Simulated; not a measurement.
# TiNH2+ (septet): one geometry, many settings

Aim: run TiNH2+ (septet) at one geometry under a spread of methods and options, and see what each costs and gives.

Program: an electronic-structure code, Gaussian basis. Level of theory: the settings change from run to run. These are calculated values, not measurements.

34 further runs of the same task are left out: 15 for a known fault of the program, 9 that didn't finish, 10 set aside as unsound or not needed.

## Step 1: The system

The geometry is a PBE0/def2-TZVP stationary point (not a proven minimum) of the parent state, kept for this charge and spin.

4 atoms, charge 1, spin multiplicity 7.

Atoms are counted from 1 here; the program's logs count them from 0.

Bond lengths: Ti1–N2 2.417 Å, N2–H3 1.025 Å, N2–H4 1.025 Å. Angles: Ti1–N2–H3 126.9°, Ti1–N2–H4 126.9°, H3–N2–H4 106.2°.

## Step 2: CCSD/def2-SVP

in.yaml reads:

```yaml
crystal:
  periodic: [false, false, false]
  atoms:
    - {symbol: Ti, position_ang: [0.000000, 0.000000, -0.625607]}
    - {symbol: N, position_ang: [0.000000, 0.000000, 1.791593]}
    - {symbol: H, position_ang: [0.000000, 0.819700, 2.406693]}
    - {symbol: H, position_ang: [0.000000, -0.819700, 2.406693]}
basis:
  gaussian: {orbitals: def2-SVP}
total_charge: 1
magnetization: {spin_polarized: true, initial_magnetization: 6}
hamiltonian: {xc: {name: B3LYP}}
correlation: {method: ccsd, electrons: valence}
```

The run is started by

```
> dft run in.yaml --threads 1 --pin off --events-out ev --progress --plain --max-ram 2393MiB
```

Log:

```text
Functional definition: B3LYP
  name "B3LYP"
  cite "Stephens, Devlin, Chabalowski & Frisch, J. Phys. Chem. 98, 11623 (1994) doi:10.1021/j100096a001"
  cite "Becke, Phys. Rev. A 38, 3098 (1988) doi:10.1103/PhysRevA.38.3098"
  cite "Lee, Yang & Parr, Phys. Rev. B 37, 785 (1988) doi:10.1103/PhysRevB.37.785"
  cite "Vosko, Wilk & Nusair, Can. J. Phys. 58, 1200 (1980) doi:10.1139/p80-159"
  parameter a0 = 0.2
  parameter ax = 0.72
  parameter ac = 0.81
  exchange = (1 - a0 - ax)*slater_x + ax*b88_x + a0*exact_x
  correlation = (1 - ac)*vwn_rpa_c + ac*lyp_c
600 factors; integrals over basis functions are off by at most 4.8e-4 eV
mean field evaluation 1: about -24601.1305 eV, gradient 4.2e1 eV
mean field evaluation 2: about -24601.2178 eV, gradient 4.2e1 eV
mean field evaluation 4: about -24613.5449 eV, gradient 1.5e1 eV
mean field evaluation 8: about -24615.5056 eV, gradient 5.4e-1 eV
mean field evaluation 16: about -24615.5385 eV, gradient 2.1e-2 eV
mean field evaluation 32: about -24615.5386 eV, gradient 3.5e-8 eV
mean field evaluation 64: about -24615.5385 eV, gradient 3.8e-3 eV
mean field evaluation 96: about -24615.5286 eV, gradient 3.0e-1 eV
mean field evaluation 128: about -24611.4160 eV, gradient 3.9e0 eV
mean field -24615.53858208 eV, -904.6043578800 hartree, gradient 9.4e-10 eV, S^2 12.003452; 7 other end points of the search recorded, 0 dependent functions left out
6 core orbitals not correlated: weight in the atoms' cores, before any rotation towards them, 1.000 or more for the frozen orbitals, at most 0.000 for the correlated occupied ones
reference -24581.38169267 eV, -903.3491153468 hartree; 12, 6 occupied and 37, 43 virtual orbitals, 600 factors
second order -7.62216342 eV of doubles, -0.21994095 eV of singles
cycle   1  -8.48869554 eV  change   -6.5e-1 eV  update   6.0e-2
cycle   2  -8.66981186 eV  change   -1.8e-1 eV  update   2.6e-2
cycle   3  -8.73672884 eV  change   -6.7e-2 eV  update   1.5e-2
cycle   4  -8.74732123 eV  change   -1.1e-2 eV  update   1.0e-2
cycle   5  -8.74718835 eV  change    1.3e-4 eV  update   5.5e-3
cycle   6  -8.74831227 eV  change   -1.1e-3 eV  update   2.9e-3
cycle   7  -8.74893216 eV  change   -6.2e-4 eV  update   1.3e-3
cycle   8  -8.74858224 eV  change    3.5e-4 eV  update   6.8e-4
cycle   9  -8.74847989 eV  change    1.0e-4 eV  update   3.9e-4
cycle  10  -8.74846642 eV  change    1.3e-5 eV  update   3.0e-4
cycle  11  -8.74850384 eV  change   -3.7e-5 eV  update   2.6e-4
cycle  12  -8.74864320 eV  change   -1.4e-4 eV  update   2.1e-4
cycle  13  -8.74866901 eV  change   -2.6e-5 eV  update   1.5e-4
cycle  14  -8.74863754 eV  change    3.1e-5 eV  update   8.9e-5
cycle  15  -8.74857744 eV  change    6.0e-5 eV  update   4.7e-5
cycle  16  -8.74857314 eV  change    4.3e-6 eV  update   2.9e-5
cycle  17  -8.74858086 eV  change   -7.7e-6 eV  update   1.9e-5
Total energy: -24590.13027353 eV, -903.6706197634 hartree
```

Wall time 21 s (1 thread of Arm Neoverse V2, shared host).

From the report: ⟨S²⟩ of the determinant 12.003 (pure septet: 12.00); correlation -8.7486 eV; T1 0.028; largest double amplitude 0.03. The orbitals are Kohn-Sham ones, so correlation energy and T1 don't compare with those on Hartree-Fock orbitals.

## Step 3: HF/6-31G

Edit in.yaml of step 2 so:

```diff
@@ -8,6 +8,6 @@
 basis:
-  gaussian: {orbitals: def2-SVP}
+  gaussian: {orbitals: 6-31G}
 total_charge: 1
-magnetization: {spin_polarized: true, initial_magnetization: 6}
-hamiltonian: {xc: {name: B3LYP}}
-correlation: {method: ccsd, electrons: valence}
+magnetization: {spin_polarized: false, initial_magnetization: 6}
+hamiltonian: {xc: hf}
+output: {forces: true, orbitals: {seedname: orbitals}}
```

The command is unchanged.

Log:

```text
Functional definition: HF
  name "HF"
  cite "Fock, Z. Phys. 61, 126 (1930) doi:10.1007/BF01340294"
  parent pbe
  exchange = exact_x
  correlation = 0
600 factors; integrals over basis functions are off by at most 3.3e-4 eV
mean field evaluation 1: about -24581.0762 eV, gradient 2.1e1 eV
mean field evaluation 2: about -24581.0778 eV, gradient 2.1e1 eV
mean field evaluation 4: about -24581.6266 eV, gradient 1.8e1 eV
mean field evaluation 8: about -24582.1556 eV, gradient 1.3e1 eV
mean field evaluation 16: about -24582.9952 eV, gradient 3.9e-5 eV
mean field evaluation 32: about -24582.0944 eV, gradient 1.1e0 eV
mean field evaluation 64: about -24582.9892 eV, gradient 7.6e-1 eV
mean field evaluation 96: about -24582.9251 eV, gradient 1.3e0 eV
mean field evaluation 128: about -24580.4819 eV, gradient 1.3e1 eV
mean field evaluation 160: about -24581.8701 eV, gradient 1.4e0 eV
mean field evaluation 192: about -24582.3082 eV, gradient 3.2e-1 eV
mean field evaluation 224: about -24582.3229 eV, gradient 2.8e-1 eV
mean field evaluation 256: about -24582.4107 eV, gradient 7.9e-1 eV
mean field evaluation 288: about -24581.6685 eV, gradient 7.1e0 eV
mean field evaluation 320: about -24582.2284 eV, gradient 5.1e-1 eV
mean field evaluation 352: about -24582.1125 eV, gradient 9.9e-1 eV
mean field evaluation 384: about -24581.8735 eV, gradient 1.7e-1 eV
mean field evaluation 416: about -24581.5358 eV, gradient 5.3e0 eV
mean field evaluation 448: about -24581.9928 eV, gradient 5.2e-1 eV
mean field evaluation 480: about -24579.3342 eV, gradient 1.7e1 eV
mean field -24582.99524956 eV, -903.4084124687 hartree, gradient 1.7e-6 eV, S^2 12.000000; 10 other end points of the search recorded, 0 dependent functions left out
the calculation of the forces begins
reference -24582.99524956 eV, -903.4084124687 hartree; 18, 12 occupied and 24, 30 virtual orbitals, 600 factors
Total energy: -24582.99524956 eV, -903.4084124687 hartree
Atom 0 at     0.000000     0.000000    -0.625607 Å, force    -0.000000    -0.000000    -1.967784 eV/Å
Atom 1 at     0.000000     0.000000     1.791593 Å, force    -0.000000     0.000000     5.469570 eV/Å
Atom 2 at     0.000000     0.819700     2.406693 Å, force     0.000000     1.959334    -1.750893 eV/Å
Atom 3 at     0.000000    -0.819700     2.406693 Å, force    -0.000000    -1.959334    -1.750893 eV/Å
Dipole moment:     0.000000    -0.000000     1.315738 e Å
```

It took 3.3 s on 1 thread of Arm Neoverse V2, shared host.

## Step 4: CCSD on UHF/def2-SVP

Edit in.yaml of step 3 so:

```diff
@@ -8,6 +8,6 @@
 basis:
-  gaussian: {orbitals: 6-31G}
+  gaussian: {orbitals: def2-SVP}
 total_charge: 1
-magnetization: {spin_polarized: false, initial_magnetization: 6}
-hamiltonian: {xc: hf}
-output: {forces: true, orbitals: {seedname: orbitals}}
+magnetization: {spin_polarized: true, initial_magnetization: 6}
+hamiltonian: {pseudopotentials: {relativity: none}}
+correlation: {method: ccsd, electrons: outside_noble_gas}
```

The command is unchanged.

Log:

```text
Functional definition: HF
  name "HF"
  cite "Fock, Z. Phys. 61, 126 (1930) doi:10.1007/BF01340294"
  parent pbe
  exchange = exact_x
  correlation = 0
600 factors; integrals over basis functions are off by at most 4.8e-4 eV
mean field evaluation 1: about -24579.0914 eV, gradient 1.5e1 eV
mean field evaluation 2: about -24579.1924 eV, gradient 1.5e1 eV
mean field evaluation 4: about -24580.8369 eV, gradient 2.4e0 eV
mean field evaluation 8: about -24581.3267 eV, gradient 1.1e0 eV
mean field evaluation 16: about -24581.7460 eV, gradient 3.4e-6 eV
mean field evaluation 32: about -24581.5787 eV, gradient 2.6e0 eV
mean field evaluation 64: about -24581.7459 eV, gradient 3.3e-2 eV
mean field evaluation 96: about -24581.2910 eV, gradient 6.5e-1 eV
mean field evaluation 128: about -24581.6862 eV, gradient 3.0e-1 eV
mean field evaluation 160: about -24581.1710 eV, gradient 6.9e-1 eV
mean field evaluation 192: about -24581.7464 eV, gradient 2.4e-2 eV
mean field evaluation 224: about -24581.6854 eV, gradient 4.5e0 eV
mean field evaluation 256: about -24581.7456 eV, gradient 1.2e-1 eV
mean field evaluation 288: about -24581.6484 eV, gradient 5.8e-1 eV
mean field evaluation 320: about -24581.2156 eV, gradient 7.0e-1 eV
mean field evaluation 352: about -24578.5988 eV, gradient 1.3e1 eV
mean field evaluation 384: about -24581.1772 eV, gradient 2.0e0 eV
mean field evaluation 416: about -24581.7460 eV, gradient 5.8e-3 eV
mean field evaluation 448: about -24577.0698 eV, gradient 1.3e1 eV
mean field evaluation 480: about -24579.7787 eV, gradient 1.9e-1 eV
mean field evaluation 512: about -24579.7876 eV, gradient 4.4e-1 eV
mean field evaluation 544: about -24579.9321 eV, gradient 9.4e-1 eV
mean field evaluation 576: about -24579.8869 eV, gradient 6.6e-2 eV
mean field evaluation 608: about -24579.8989 eV, gradient 1.1e0 eV
mean field evaluation 640: about -24579.8833 eV, gradient 3.6e0 eV
mean field evaluation 672: about -24580.2100 eV, gradient 9.7e-3 eV
mean field evaluation 704: about -24580.0534 eV, gradient 8.4e-4 eV
mean field evaluation 736: about -24578.9781 eV, gradient 6.4e0 eV
mean field evaluation 768: about -24579.8567 eV, gradient 8.0e-2 eV
mean field evaluation 800: about -24580.0742 eV, gradient 2.6e-1 eV
mean field evaluation 832: about -24579.3150 eV, gradient 1.7e-3 eV
mean field evaluation 864: about -24581.7428 eV, gradient 2.0e-1 eV
mean field evaluation 896: about -24581.7460 eV, gradient 2.4e-3 eV
mean field evaluation 928: about -24581.2647 eV, gradient 5.8e-1 eV
mean field evaluation 960: about -24581.2333 eV, gradient 9.0e-4 eV
mean field evaluation 992: about -24580.7837 eV, gradient 2.2e-3 eV
mean field evaluation 1024: about -24580.4162 eV, gradient 2.1e-2 eV
mean field evaluation 1056: about -24580.1182 eV, gradient 1.3e0 eV
mean field evaluation 1088: about -24580.0750 eV, gradient 2.6e-4 eV
mean field evaluation 1120: about -24579.7007 eV, gradient 1.2e0 eV
mean field evaluation 1152: about -24579.9511 eV, gradient 2.2e0 eV
mean field evaluation 1184: about -24579.8219 eV, gradient 5.9e-1 eV
mean field evaluation 1216: about -24579.4842 eV, gradient 1.5e0 eV
mean field evaluation 1248: about -24579.5879 eV, gradient 2.9e0 eV
mean field evaluation 1280: about -24579.6075 eV, gradient 1.3e-1 eV
mean field evaluation 1312: about -24579.6160 eV, gradient 7.5e-1 eV
mean field evaluation 1344: about -24579.6182 eV, gradient 1.8e-1 eV
mean field evaluation 1376: about -24578.0884 eV, gradient 1.5e0 eV
mean field evaluation 1408: about -24579.8924 eV, gradient 1.7e-1 eV
mean field evaluation 1440: about -24580.2885 eV, gradient 1.8e0 eV
mean field evaluation 1472: about -24577.4328 eV, gradient 6.6e0 eV
mean field evaluation 1504: about -24578.7510 eV, gradient 3.1e0 eV
mean field evaluation 1536: about -24578.8391 eV, gradient 7.1e-1 eV
mean field evaluation 1568: about -24578.6793 eV, gradient 3.1e0 eV
mean field evaluation 1600: about -24578.8133 eV, gradient 2.3e0 eV
mean field evaluation 1632: about -24581.0994 eV, gradient 8.5e-6 eV
mean field evaluation 1664: about -24578.4909 eV, gradient 6.7e0 eV
mean field evaluation 1696: about -24580.4384 eV, gradient 2.2e0 eV
mean field evaluation 1728: about -24580.0749 eV, gradient 2.6e-2 eV
mean field evaluation 1760: about -24578.5868 eV, gradient 6.6e-1 eV
mean field evaluation 1792: about -24578.6577 eV, gradient 9.7e-2 eV
mean field evaluation 1824: about -24578.7684 eV, gradient 4.6e-1 eV
mean field evaluation 1856: about -24578.7458 eV, gradient 2.1e0 eV
mean field evaluation 1888: about -24577.0088 eV, gradient 5.8e0 eV
mean field evaluation 1920: about -24578.5592 eV, gradient 1.0e1 eV
mean field evaluation 1952: about -24578.9408 eV, gradient 1.2e1 eV
mean field evaluation 1984: about -24581.4633 eV, gradient 1.1e-4 eV
mean field evaluation 2016: about -24579.6589 eV, gradient 4.0e-4 eV
mean field -24581.74595956 eV, -903.3625019079 hartree, gradient 9.5e-6 eV, S^2 12.013344; 45 other end points of the search recorded, 0 dependent functions left out
determinant -24581.74595956 eV, -903.3625019079 hartree, with singles and doubles -24585.98915132 eV, -903.5184363289 hartree
determinant -24581.74441625 eV, -903.3624451923 hartree, with singles and doubles -24585.98716689 eV, -903.5183634024 hartree
determinant -24581.46329818 eV, -903.3521142938 hartree, with singles and doubles -24585.70449181 eV, -903.5079752851 hartree
determinant -24581.33835318 eV, -903.3475226500 hartree, with singles and doubles -24585.54633479 eV, -903.5021631217 hartree
determinant -24581.23332698 eV, -903.3436630082 hartree, with singles and doubles -24585.55486367 eV, -903.5024765524 hartree
determinant -24581.09940112 eV, -903.3387413235 hartree, with singles and doubles -24585.41301590 eV, -903.4972637428 hartree
determinant -24580.78365978 eV, -903.3271380434 hartree, with singles and doubles -24585.11492078 eV, -903.4863089492 hartree
determinant -24580.41622246 eV, -903.3136349709 hartree, with singles and doubles -24584.86778632 eV, -903.4772269255 hartree
determinant -24580.28751117 eV, -903.3089049182 hartree, with singles and doubles -24584.08837264 eV, -903.4485840009 hartree
determinant -24580.21002246 eV, -903.3060572606 hartree, with singles and doubles -24584.12992607 eV, -903.4501110614 hartree
determinant -24580.07501362 eV, -903.3010957774 hartree, with singles and doubles -24583.85129284 eV, -903.4398714791 hartree
determinant -24580.05337246 eV, -903.3003004793 hartree, with singles and doubles -24583.96189338 eV, -903.4439359739 hartree
determinant -24579.88712228 eV, -903.2941908979 hartree, with singles and doubles -24583.99772165 eV, -903.4452526386 hartree
determinant -24579.87284644 eV, -903.2936662704 hartree, with singles and doubles -24583.87250179 eV, -903.4406508934 hartree
determinant -24579.85685302 eV, -903.2930785230 hartree, with singles and doubles -24583.76042316 eV, -903.4365320800 hartree
determinant -24579.85468344 eV, -903.2929987927 hartree, with singles and doubles -24583.79752996 eV, -903.4378957297 hartree
determinant -24579.80549962 eV, -903.2911913204 hartree, with singles and doubles -24583.92176621 eV, -903.4424613275 hartree
determinant -24579.67866561 eV, -903.2865302565 hartree, with singles and doubles -24583.77201265 eV, -903.4369579859 hartree
determinant -24579.65892267 eV, -903.2858047168 hartree, with singles and doubles -24583.64837698 eV, -903.4324144587 hartree
determinant -24579.64616523 eV, -903.2853358897 hartree, with singles and doubles -24583.74607136 eV, -903.4360046611 hartree
determinant -24579.59403097 eV, -903.2834199911 hartree, with singles and doubles -24583.78277905 eV, -903.4373536435 hartree
determinant -24579.31499376 eV, -903.2731655627 hartree, with singles and doubles -24583.74990051 eV, -903.4361453794 hartree
determinant -24578.86193225 eV, -903.2565158592 hartree, with singles and doubles -24582.87291428 eV, -903.4039167299 hartree
determinant -24578.65800317 eV, -903.2490216036 hartree, with singles and doubles -24582.65157615 eV, -903.3957827040 hartree
determinant -24578.56150808 eV, -903.2454754746 hartree, with singles and doubles -24582.80440596 eV, -903.4013990958 hartree
determinant -24578.55726102 eV, -903.2453193979 hartree, with singles and doubles -24582.81784204 eV, -903.4018928626 hartree
determinant -24581.74595956 eV, -903.3625019079 hartree, with singles and doubles -24585.98925255 eV, -903.5184400493 hartree
determinant -24581.74441625 eV, -903.3624451923 hartree, with singles and doubles -24585.98725459 eV, -903.5183666254 hartree
determinant -24581.46329818 eV, -903.3521142938 hartree, with singles and doubles -24585.70440708 eV, -903.5079721710 hartree
determinant -24581.33835318 eV, -903.3475226500 hartree, with singles and doubles -24585.54575829 eV, -903.5021419356 hartree
determinant -24581.23332698 eV, -903.3436630082 hartree, with singles and doubles -24585.59018566 eV, -903.5037746115 hartree
10 core orbitals not correlated: weight in the atoms' cores, before any rotation towards them, 0.996 or more for the frozen orbitals, at most 0.002 for the correlated occupied ones
reference -24581.74595956 eV, -903.3625019079 hartree; 8, 2 occupied and 37, 43 virtual orbitals, 600 factors
second order -3.52761329 eV of doubles, -0.00000000 eV of singles
cycle   1  -4.24329041 eV  change    2.6e-6 eV  update   6.3e-6
Total energy: -24585.98924997 eV, -903.5184399542 hartree
```

Run time: 38 s. Hardware: 1 thread of Arm Neoverse V2, shared host.

From the report: ⟨S²⟩ of the determinant 12.013 (pure septet: 12.00); correlation -4.2433 eV; T1 0.019; largest double amplitude 0.04.

[end of part 1 of 2]
